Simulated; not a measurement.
# HoO3: from a guess to a relaxed structure

The task: take a trial cell of HoO3 to zero force and stress.

Computed with an electronic-structure code (DFT PBE, scalar-relativistic, plane waves, PAW; 4f electrons in the core of a trivalent norm-conserving potential, unless a step's input says otherwise).

1 further run of the same task is left out (it didn't finish).

## 1. Starting point

Symmetry: Fm-3m, No. 225, cubic system. The conventional cell has a = 5.806 Å, b = 5.806 Å, c = 5.806 Å, α = 90.00°, β = 90.00°, γ = 90.00°. Ho (site symmetry m-3m) is surrounded by 8 O at 2.51 Å. O (site symmetry -43m) has 4 Ho at 2.51 Å and 4 O at 2.51 Å in its first shell of neighbours. Around O (site symmetry m-3m) lie 8 O at 2.51 Å.

Structure file:

```
CELL_PARAMETERS angstrom
0.00000 2.90313 2.90313
2.90313 0.00000 2.90313
2.90313 2.90313 0.00000
ATOMIC_POSITIONS crystal
Ho 0.00000 0.00000 0.00000
O 0.25000 0.25000 0.25000
O 0.75000 0.75000 0.75000
O 0.50000 0.50000 0.50000
```

Recipe of the guess: species swapped into a database cell of CdHg3 (Fm-3m, No. 225), with Ho on the Cd sites and O on the Hg sites. Lengths come from tabulated atomic sizes and are only a guess.

## 2. A first look at the guess

File input.yaml:

```yaml
crystal:
  lattice:
    - [0.0, 2.90313352, 2.90313352]
    - [2.90313352, 0.0, 2.90313352]
    - [2.90313352, 2.90313352, 0.0]
  atoms:
    - { symbol: Ho, position: [0.0, 0.0, 0.0] }
    - { symbol: O, position: [0.25, 0.25, 0.25] }
    - { symbol: O, position: [0.75, 0.75, 0.75] }
    - { symbol: O, position: [0.5, 0.5, 0.5] }
basis:
  ecutwfc: 690
kpoints:
  mp_grid: { grid: [6, 6, 6] }
hamiltonian:
  xc: pbe
  pseudopotentials:
    kind: paw
    paw: { Ho: "pseudopotentials/pbe/nc/lanthanide_3plus/Ho.nc.paw" }
scf:
  occupations: { method: gaussian, width: 0.1 }
  lower_state_search: "off"
output:
  forces: true
  stress: true
  eigenvalues: true
```

Launch:

```
> dft run input.yaml --threads 1 --pin off --max-ram 2560MiB --backend cpu --events-out ev --progress --plain --runs-dir out
```

Standard output, shortened:

```text
[...]
SCF converged after 9 iterations
Free energy (F): -2900.887485 eV
[...]
E sigma→0 (E₀):  -2900.862500 eV
Entropy (-TS):   -0.049970 eV (-12.493 meV/atom)
Fermi energy:    7.681246 eV
[...]
--- Forces (eV/Å), atoms counted from 1 ---
  atom   1  Ho    -0.00000000    -0.00000000     0.00000000
  atom   2  O      0.00000000     0.00000000    -0.00000000
  atom   3  O      0.00000000     0.00000000     0.00000000
  atom   4  O      0.00000000     0.00000000     0.00000000
[...]
--- Stress (GPa, compression-positive) ---
      -16.333142      -0.000000       0.000000
        0.000000     -16.333142       0.000000
        0.000000       0.000000     -16.333142
  P = ⅓ Tr σ = -16.3331 GPa (-163.331 kbar)
--- Band table (eV; the first three rows and the last of 16) ---
  k-point 0: bands = ["-39.6993", "-14.3387", "-14.3387", "-14.3387", "-10.0594", "-7.8637", "-7.4207", "4.6235", "4.6235", "4.6235", "5.4855", "5.4855", "5.4855", "7.9337", "7.9337", "7.9337", "13.0021", "13.0021", "15.1194"]
[...]
```

It took 2.9 s on 1 thread of Intel Xeon at 2.50GHz (Skylake/Cascade Lake), shared host; peak memory 0.33 GiB.

Read-out: pressure -16.3 GPa, largest force 0.00 eV/Å, gap on this mesh none (metal). A guess like this is first relaxed loosely on the coarse mesh.

## 3. Rough relaxation on the coarse mesh

input.yaml, as its differences from that of step 2:

```diff
@@ -26 +26,6 @@
   eigenvalues: true
+relax:
+  adjacent_minimum: "off"
+  f_tol: 0.04
+  max_steps: 70
+  cell: { stress_tol: 0.4 }
```

Launch:

```
> dft run input.yaml --threads 1 --pin off --max-ram 2560MiB --backend cpu --events-out ev --progress --plain --runs-dir out
```

Standard output:

```text
Warning: RAYON_NUM_THREADS=1 ignored (pool sized by the plan → 1); use --threads N
Ho: read from a norm-conserving record beside PAW files; such a site has no one-centre terms, and under a hybrid no exact exchange with its core (scaled_semilocal), whatever hamiltonian.pseudopotentials.frozen_core_exchange says
Engine: dft, x86_64-unknown-linux-gnu
Pseudopotentials: kind: paw
Pseudopotential: Ho, nc, valence charge 11, recommended cutoff 680.284656 eV (normal), <dir>
Pseudopotential: O, paw, valence charge 6, recommended cutoff 420 eV (normal), O.paw
Functional definition: PBE
  parameter kappa = 0.804
  parameter beta = 0.06672455060314922
  exchange = pbe_x(kappa = kappa, mu = beta*pi^2/3)
  correlation = pbe_c(beta = beta)
Crystal: 4 atoms, lattice volume = 48.936 Å³
Basis set: ecut = 690 eV, 1989 PW (Γ), exchange–correlation on 72×72×72 points (8 copies of the dense FFT grid, shifted against one another)
Bands: 19, of which v1, the nominal top of the filled ones, is band 15 counted from 1 (14 counted from 0)
Symmetry: 48 space group operations
Space group: Fm-3m (ITA 225), of the structure as read, at distance tolerance 3.7e-5 Å
k-points: 16 of 216
Non-local potential: Ho, projectors of the file, l = 0: 2, l = 1: 2, l = 2: 2, l = 3: 1
Non-local potential: O, projectors of the file, l = 0: 2, l = 1: 2, l = 2: 1
PAW form: soft (Blöchl's): semilocal exchange-correlation on the pseudo side does not see the compensation charge
PAW one-centre angular grid: O, 110 points (default); XC on 64 Gauss nodes
Initial density: superposition of atomic densities (chi_scale 0.1, normalization cell, long waves kept (reshape's long-wave potential 0.00 eV rms))
Initial wavefunctions: pseudopotential atomic-orbital guess
Functional: x = pbe(κ = 0.804, μ = 0.2195149727645171), c = pbe(β = 0.06672455060314922)
SCF iter   1: F=—  HF=-2902.422192 eV  |F-HF|=—  |Δ(HF+E_count)|=         —  Δρ=1.31e-1  dr2=1.14e1  ethr=3.10e-3  ⟨swp⟩=5.2  Hψ=1343  notcnv=0
preconditioner: auto → Kerker (q_TF=auto, 2.500 Å⁻¹)  [metal: Δε(μ)=0.088 eV  Ē_g=14.042 eV  σ=0.100 eV  W_gap=0.41  n_scr=14 (ndim 8)  ℏωp=27.6 eV  f_vac=0.000  D(μ)=7.87/eV (n_scr^D=136)]
SCF iter   2: F=—  HF=-2901.157273 eV  |F-HF|=—  |Δ(HF+E_count)|=    1.26e0  Δρ=5.35e-2  dr2=2.23e0  ethr=3.10e-3  ⟨swp⟩=3.3  Hψ=668  notcnv=0
SCF iter   3: F=—  HF=-2900.915228 eV  |F-HF|=—  |Δ(HF+E_count)|=   2.42e-1  Δρ=2.38e-2  dr2=2.57e-1  ethr=3.10e-3  ⟨swp⟩=3.5  Hψ=588  notcnv=0
SCF iter   4: F=—  HF=-2900.892725 eV  |F-HF|=—  |Δ(HF+E_count)|=   2.25e-2  Δρ=8.29e-3  dr2=4.07e-2  ethr=8.87e-4  ⟨swp⟩=2.2  Hψ=499  notcnv=0
SCF iter   5: F=—  HF=-2900.889710 eV  |F-HF|=—  |Δ(HF+E_count)|=   3.02e-3  Δρ=6.55e-3  dr2=2.88e-2  ethr=1.40e-4  ⟨swp⟩=2.6  Hψ=475  notcnv=0
SCF iter   6: F=—  HF=-2900.887484 eV  |F-HF|=—  |Δ(HF+E_count)|=   2.23e-3  Δρ=8.87e-4  dr2=5.30e-4  ethr=9.94e-5  ⟨swp⟩=1.0  Hψ=304  notcnv=0
SCF iter   7: F=—  HF=-2900.887477 eV  |F-HF|=—  |Δ(HF+E_count)|=   7.38e-6  Δρ=8.98e-5  dr2=3.31e-6  ethr=1.83e-6  ⟨swp⟩=2.7  Hψ=528  notcnv=0
SCF iter   8: F=—  HF=-2900.887485 eV  |F-HF|=—  |Δ(HF+E_count)|=   8.04e-6  Δρ=2.87e-5  dr2=2.64e-7  ethr=1.14e-8  ⟨swp⟩=2.7  Hψ=571  notcnv=0
SCF iter   9: F=-2900.887485 eV  HF=-2900.887485 eV  |F-HF|=1.38e-8  |Δ(HF+E_count)|=   4.58e-8  Δρ=6.26e-6  dr2=2.00e-8  ethr=3.45e-10  ⟨swp⟩=6.8  Hψ=1609  notcnv=0
SCF 1 converged in 9 iterations: F = -2900.887485 eV  dr2 = 2.00e-8
relax step   1: F+E_penalty+E_count = -2900.88748478 eV  Δ(F+E_penalty+E_count) = +0.000e0 eV  max|allowed force component| = 5.782e-18 eV/Å  Δτ_max = 0.0000 Å  P = -16.333 GPa  Ω = 48.936 Å³  (9 SCF iters, dr2 threshold 1.00e-7 eV, accepted)
Crystal: 4 atoms, lattice volume = 42.123 Å³
Basis set: ecut = 690 eV, 1759 PW (Γ), exchange–correlation on 72×72×72 points (8 copies of the dense FFT grid, shifted against one another)
Initial density: handed on by an earlier stage of this run
Initial wavefunctions: those handed on with the density
iter 1 solved again at ethr=1.72e-3 eV; its pass at ethr=3.10e-3 eV (dr2=4.99e-1 eV) is discarded
SCF iter   1: F=—  HF=-2901.340418 eV  |F-HF|=—  |Δ(HF+E_count)|=         —  Δρ=2.92e-2  dr2=4.99e-1  ethr=1.72e-3  ⟨swp⟩=1.0  Hψ=2048  notcnv=0
preconditioner: auto → Kerker (q_TF=auto, 2.564 Å⁻¹)  [metal: Δε(μ)=0.059 eV  Ē_g=14.844 eV  σ=0.100 eV  W_gap=0.32  n_scr=14 (ndim 8)  ℏωp=29.7 eV  f_vac=0.000  D(μ)=8.01/eV (n_scr^D=136)]
SCF iter   2: F=—  HF=-2901.297713 eV  |F-HF|=—  |Δ(HF+E_count)|=   4.27e-2  Δρ=1.49e-2  dr2=1.46e-1  ethr=1.72e-3  ⟨swp⟩=1.0  Hψ=304  notcnv=0
SCF iter   3: F=—  HF=-2901.276800 eV  |F-HF|=—  |Δ(HF+E_count)|=   2.09e-2  Δρ=2.23e-3  dr2=2.17e-3  ethr=5.03e-4  ⟨swp⟩=1.8  Hψ=336  notcnv=0
SCF iter   4: F=—  HF=-2901.276484 eV  |F-HF|=—  |Δ(HF+E_count)|=   3.16e-4  Δρ=5.96e-4  dr2=8.11e-5  ethr=7.47e-6  ⟨swp⟩=2.0  Hψ=542  notcnv=0
SCF iter   5: F=—  HF=-2901.276483 eV  |F-HF|=—  |Δ(HF+E_count)|=   8.59e-7  Δρ=1.23e-4  dr2=4.54e-6  ethr=2.80e-7  ⟨swp⟩=2.1  Hψ=527  notcnv=0
SCF iter   6: F=-2901.276484 eV  HF=-2901.276484 eV  |F-HF|=3.92e-8  |Δ(HF+E_count)|=   1.12e-6  Δρ=1.73e-5  dr2=8.27e-8  ethr=1.38e-9  ⟨swp⟩=7.5  Hψ=1607  notcnv=0
SCF 2 converged in 6 iterations: F = -2901.276484 eV  dr2 = 8.27e-8
relax step   2: F+E_penalty+E_count = -2901.27648422 eV  Δ(F+E_penalty+E_count) = -3.890e-1 eV  max|allowed force component| = 2.486e-17 eV/Å  Δτ_max = 0.0000 Å  P = +0.423 GPa  Ω = 42.123 Å³  energy of the carried Pulay correction = +3.911e-4 eV  (6 SCF iters, dr2 threshold 4.00e-7 eV, accepted)
Crystal: 4 atoms, lattice volume = 42.271 Å³
Basis set: ecut = 690 eV, 1807 PW (Γ), exchange–correlation on 72×72×72 points (8 copies of the dense FFT grid, shifted against one another)
iter 1 solved again at ethr=1.16e-6 eV; its pass at ethr=3.10e-3 eV (dr2=3.38e-4 eV) is discarded
SCF iter   1: F=—  HF=-2901.276658 eV  |F-HF|=—  |Δ(HF+E_count)|=         —  Δρ=7.55e-4  dr2=3.29e-4  ethr=1.16e-6  ⟨swp⟩=2.0  Hψ=1529  notcnv=0
preconditioner: auto → Kerker (q_TF=auto, 2.562 Å⁻¹)  [metal: Δε(μ)=0.018 eV  Ē_g=14.899 eV  σ=0.100 eV  W_gap=0.10  n_scr=14 (ndim 8)  ℏωp=29.7 eV  f_vac=0.000  D(μ)=7.90/eV (n_scr^D=136)]
SCF iter   2: F=—  HF=-2901.276630 eV  |F-HF|=—  |Δ(HF+E_count)|=   2.79e-5  Δρ=3.90e-4  dr2=9.69e-5  ethr=1.14e-6  ⟨swp⟩=1.0  Hψ=304  notcnv=0
SCF iter   3: F=—  HF=-2901.276617 eV  |F-HF|=—  |Δ(HF+E_count)|=   1.31e-5  Δρ=5.16e-5  dr2=1.44e-6  ethr=3.34e-7  ⟨swp⟩=1.2  Hψ=308  notcnv=0
SCF iter   4: F=—  HF=-2901.276617 eV  |F-HF|=—  |Δ(HF+E_count)|=   4.41e-7  Δρ=4.01e-5  dr2=4.06e-7  ethr=4.96e-9  ⟨swp⟩=3.0  Hψ=594  notcnv=0
iter 5 did not close the SCF: its close was put off for the readings that it lacked (scf_convergence_deferred on its scf_iter line)
SCF iter   5: F=-2901.276617 eV  HF=-2901.276617 eV  |F-HF|=1.18e-8  |Δ(HF+E_count)|=   1.11e-7  Δρ=1.08e-5  dr2=2.84e-8  ethr=1.40e-9  ⟨swp⟩=2.0  Hψ=429  notcnv=0
SCF iter   6: F=-2901.276617 eV  HF=-2901.276617 eV  |F-HF|=1.64e-10  |Δ(HF+E_count)|=   1.04e-9  Δρ=1.58e-6  dr2=7.90e-10  ethr=9.80e-11  ⟨swp⟩=3.2  Hψ=1248  notcnv=0
SCF 3 converged in 6 iterations: F = -2901.276617 eV  dr2 = 7.90e-10
relax step   3: F+E_penalty+E_count = -2901.27661659 eV  Δ(F+E_penalty+E_count) = -1.324e-4 eV  max|allowed force component| = 2.371e-17 eV/Å  Δτ_max = 0.0000 Å  P = -0.115 GPa  Ω = 42.271 Å³  energy of the carried Pulay correction = +3.820e-4 eV  (6 SCF iters, dr2 threshold 4.00e-7 eV, accepted)
Initial wavefunctions: pseudopotential atomic-orbital guess (no wavefunctions were taken with the density)
iter 1 solved again at ethr=1.78e-6 eV; its pass at ethr=3.10e-3 eV (dr2=5.17e-4 eV) is discarded
SCF iter   1: F=—  HF=-2901.276383 eV  |F-HF|=—  |Δ(HF+E_count)|=         —  Δρ=4.54e-5  dr2=6.93e-8  ethr=1.78e-6  ⟨swp⟩=3.1  Hψ=2137  notcnv=0
eigensolver tolerance schedule: the retry pair's looser diagonalisation over-reported the residual by 7451.85 of it (diagonalisation noise at an unbounded share of the residual, at the tolerance the schedule requests for it); recorded, not acted on — ethr = c·dr2/N_el stays at c = 1.0e-1
SCF iter   2: F=—  HF=-2901.276381 eV  |F-HF|=—  |Δ(HF+E_count)|=   1.97e-6  Δρ=2.38e-5  dr2=1.76e-8  ethr=2.39e-10  ⟨swp⟩=3.9  Hψ=803  notcnv=0
iter 3 did not close the SCF: its close was put off for the readings that it lacked (scf_convergence_deferred on its scf_iter line)
SCF iter   3: F=-2901.276381 eV  HF=-2901.276381 eV  |F-HF|=2.74e-8  |Δ(HF+E_count)|=   1.33e-7  Δρ=9.68e-6  dr2=2.45e-9  ethr=6.06e-11  ⟨swp⟩=2.1  Hψ=476  notcnv=0
iter 4 did not close the SCF: its close was put off for the readings that it lacked (scf_convergence_deferred on its scf_iter line)
SCF iter   4: F=-2901.276381 eV  HF=-2901.276381 eV  |F-HF|=2.36e-11  |Δ(HF+E_count)|=   2.81e-8  Δρ=5.50e-7  dr2=6.71e-11  ethr=8.46e-12  ⟨swp⟩=2.0  Hψ=521  notcnv=0
iter 5 did not close the SCF: its close was put off for the readings that it lacked (scf_convergence_deferred on its scf_iter line)
SCF iter   5: F=-2901.276381 eV  HF=-2901.276381 eV  |F-HF|=4.09e-12  |Δ(HF+E_count)|=  9.09e-12  Δρ=1.30e-7  dr2=8.32e-12  ethr=1.00e-12  ⟨swp⟩=1.7  Hψ=421  notcnv=0
iter 6 did not close the SCF: its close was put off for the readings that it lacked (scf_convergence_deferred on its scf_iter line)
SCF iter   6: F=-2901.276381 eV  HF=-2901.276381 eV  |F-HF|=0.00e0  |Δ(HF+E_count)|=  9.09e-13  Δρ=2.33e-8  dr2=2.35e-13  ethr=1.00e-12  ⟨swp⟩=1.0  Hψ=304  notcnv=0
SCF iter   7: F=-2901.276381 eV  HF=-2901.276381 eV  |F-HF|=4.55e-13  |Δ(HF+E_count)|=  4.55e-13  Δρ=1.02e-8  dr2=3.68e-14  ethr=1.00e-12  ⟨swp⟩=2.1  Hψ=840  notcnv=0
SCF 4 converged in 7 iterations: F = -2901.276381 eV  dr2 = 3.68e-14
relax step   4: F+E_penalty+E_count = -2901.27638079 eV  Δ(F+E_penalty+E_count) = +2.358e-4 eV  max|allowed force component| = 3.354e-17 eV/Å  Δτ_max = 0.0000 Å  P = -0.116 GPa  Ω = 42.271 Å³  stress off target by 1.16e-1 GPa  SCF on the basis re-selected at this cell (its energy is not comparable with the rows above)  (7 SCF iters)
basis re-selected at this cell: Δ(F+E_penalty+E_count) = +2.358e-4 eV, ΔP = -0.001 GPa vs the last step (what re-selecting the basis moved, of the pressure what is left beyond the Pulay correction that the steps carried, after the strain that the cell walked since its last selection, with what the two solves' SCF thresholds leave and, on support functions, any second-order correction that the steps lacked; it is no measure of the basis error at this ecutwfc). This SCF's stress stands 1.16e-1 GPa from its target on what of the cell is left free (relax.cell.stress_tol is 4.00e-1 GPa) and its largest allowed force component is 3.35e-17 eV/Å (relax.f_tol is 4.00e-2 eV/Å): within both
SCF converged after 7 iterations
Free energy (F): -2901.276381 eV
Harris-Foulkes:  -2901.276381 eV  (|F-HF|=4.55e-13)
Internal energy: -2901.236876 eV  (E = F + TS)
E sigma→0 (E₀):  -2901.256629 eV
Entropy (-TS):   -0.039505 eV (-9.876 meV/atom)
Fermi energy:    9.781462 eV
--- Per-component energies (eV) ---
  E_band       = -72.093104
  E_kinetic    = 809.978880
  E_local      = -1139.136596  (includes V_loc(G=0)·N_el)
  E_nonlocal   = 160.994988
  E_hartree    = 341.619879
  E_xc         = -520.838592
  E_vxc        = -483.540425  (∫ρ·V_xc dr)
  E_paw        = -471.350710  (= ΣΔE_a)
  E_vpaw       = -103.630469  (= ΣTr[D̂ρ^β])
  E_aug_tail   = 0.000760  (compensation charges beyond the density's cutoff)
  E_ewald      = -2082.505485
  E_smearing   = -0.039505  (= −TS)
  E_closure    = -0.000000  (closes the sum)
  Σ components = -2901.276381   (vs F -2901.276381, Δ=0.00e0)
--- Forces (eV/Å), atoms counted from 1 ---
  atom   1  Ho    -0.00000000     0.00000000     0.00000000
  atom   2  O      0.00000000    -0.00000000    -0.00000000
  atom   3  O     -0.00000000    -0.00000000     0.00000000
  atom   4  O      0.00000000    -0.00000000     0.00000000
  max |Σ_I F_I| component: 1.50e-17 eV/Å
--- Stress (GPa, compression-positive) ---
       -0.116439      -0.000000       0.000000
       -0.000000      -0.116439      -0.000000
        0.000000      -0.000000      -0.116439
  P = ⅓ Tr σ = -0.1164 GPa (-1.164 kbar)
--- Band table (eV; the first three rows and the last of 16) ---
  k-point 0: bands = ["-36.9216", "-11.6413", "-11.6413", "-11.6413", "-8.8512", "-6.0156", "-5.3397", "5.9822", "5.9822", "5.9822", "7.0678", "7.0678", "7.0678", "10.1361", "10.1361", "10.1361", "15.3412", "15.3412", "19.1175"]
  k-point 1: bands = ["-36.9172", "-11.8977", "-11.6539", "-11.6539", "-8.4185", "-6.1476", "-5.4825", "5.9078", "5.9078", "5.9253", "7.1969", "7.1969", "8.1200", "9.3381", "10.0314", "10.0314", "15.9435", "15.9435", "19.4794"]
  k-point 2: bands = ["-36.9084", "-12.2820", "-11.6790", "-11.6790", "-7.6396", "-6.4707", "-5.6939", "5.6321", "5.6321", "6.2812", "7.7747", "7.7747", "8.2104", "9.5842", "9.7073", "9.7073", "17.1366", "17.1366", "18.4212"]
  k-point 15: bands = ["-36.8982", "-12.2730", "-11.9581", "-11.8111", "-7.0286", "-6.4924", "-6.1462", "4.8779", "6.1777", "7.2214", "7.2326", "8.7133", "9.2699", "9.3128", "9.8445", "9.8486", "16.9284", "17.3152", "17.5610"]
--- Relaxed structure (3 steps of the walk, 3 accepted, 1 SCFs on fresh bases) ---
  F+E_penalty+E_count = -2901.27638079 eV   max|allowed force component| = 3.354e-17 eV/Å   (the final SCF, on the basis selected at the relaxed cell)
  cell:  # Å, volume = 42.2709 Å³
    - [1.7642725663900978e-33, 2.764843579346941, 2.764843579346941]
    - [2.764843579346941, 3.6304525734381076e-34, 2.764843579346941]
    - [2.764843579346941, 2.764843579346941, -4.967987732073199e-34]
  atoms:
    - { symbol: Ho, position: [2.8228922618663322e-33, -2.8361083731290483e-33, -3.761840820204366e-34] }
    - { symbol: O, position: [0.25, 0.25, 0.25] }
    - { symbol: O, position: [0.7499999999999999, 0.7499999999999999, 0.7499999999999999] }
    - { symbol: O, position: [0.5, 0.5, 0.5] }
```

Run time: 16 s. Hardware: 1 thread of Intel Xeon at 2.50GHz (Skylake/Cascade Lake), shared host; peak memory 0.36 GiB.

Step by step:

| step | energy from step 1 (eV/cell) | largest force component (eV/Å) | pressure (GPa) | volume (Å³) |
| --- | --- | --- | --- | --- |
| 1 | 0.0000 | 0.0000 | -16.33 | 48.94 |
| 2 | -0.3890 | 0.0000 | 0.42 | 42.12 |
| 3 | -0.3891 | 0.0000 | -0.12 | 42.27 |
| 4 | -0.3889 | 0.0000 | -0.12 | 42.27 |

Step 1 is the start. Step 4 repeats the geometry before it on a plane-wave basis chosen anew for that cell, so its energy need not be comparable with the rows above.

Lengths and angles in the start's conventional setting:

|  | before | after | change |
| --- | --- | --- | --- |
| a (Å) | 5.806 | 5.530 | -4.8 % |
| b (Å) | 5.806 | 5.530 | -4.8 % |
| c (Å) | 5.806 | 5.530 | -4.8 % |
| volume (Å³/atom) | 12.23 | 10.57 | -13.6 % |
| shortest distance (Å) | 2.514 | 2.394 | -4.8 % |
| space group (0.01 Å) | Fm-3m | Fm-3m | same |

Forces and stress were held to the start's 48 operations: a distortion of lower symmetry was not tested.

(Continued in part 2 of 2.)
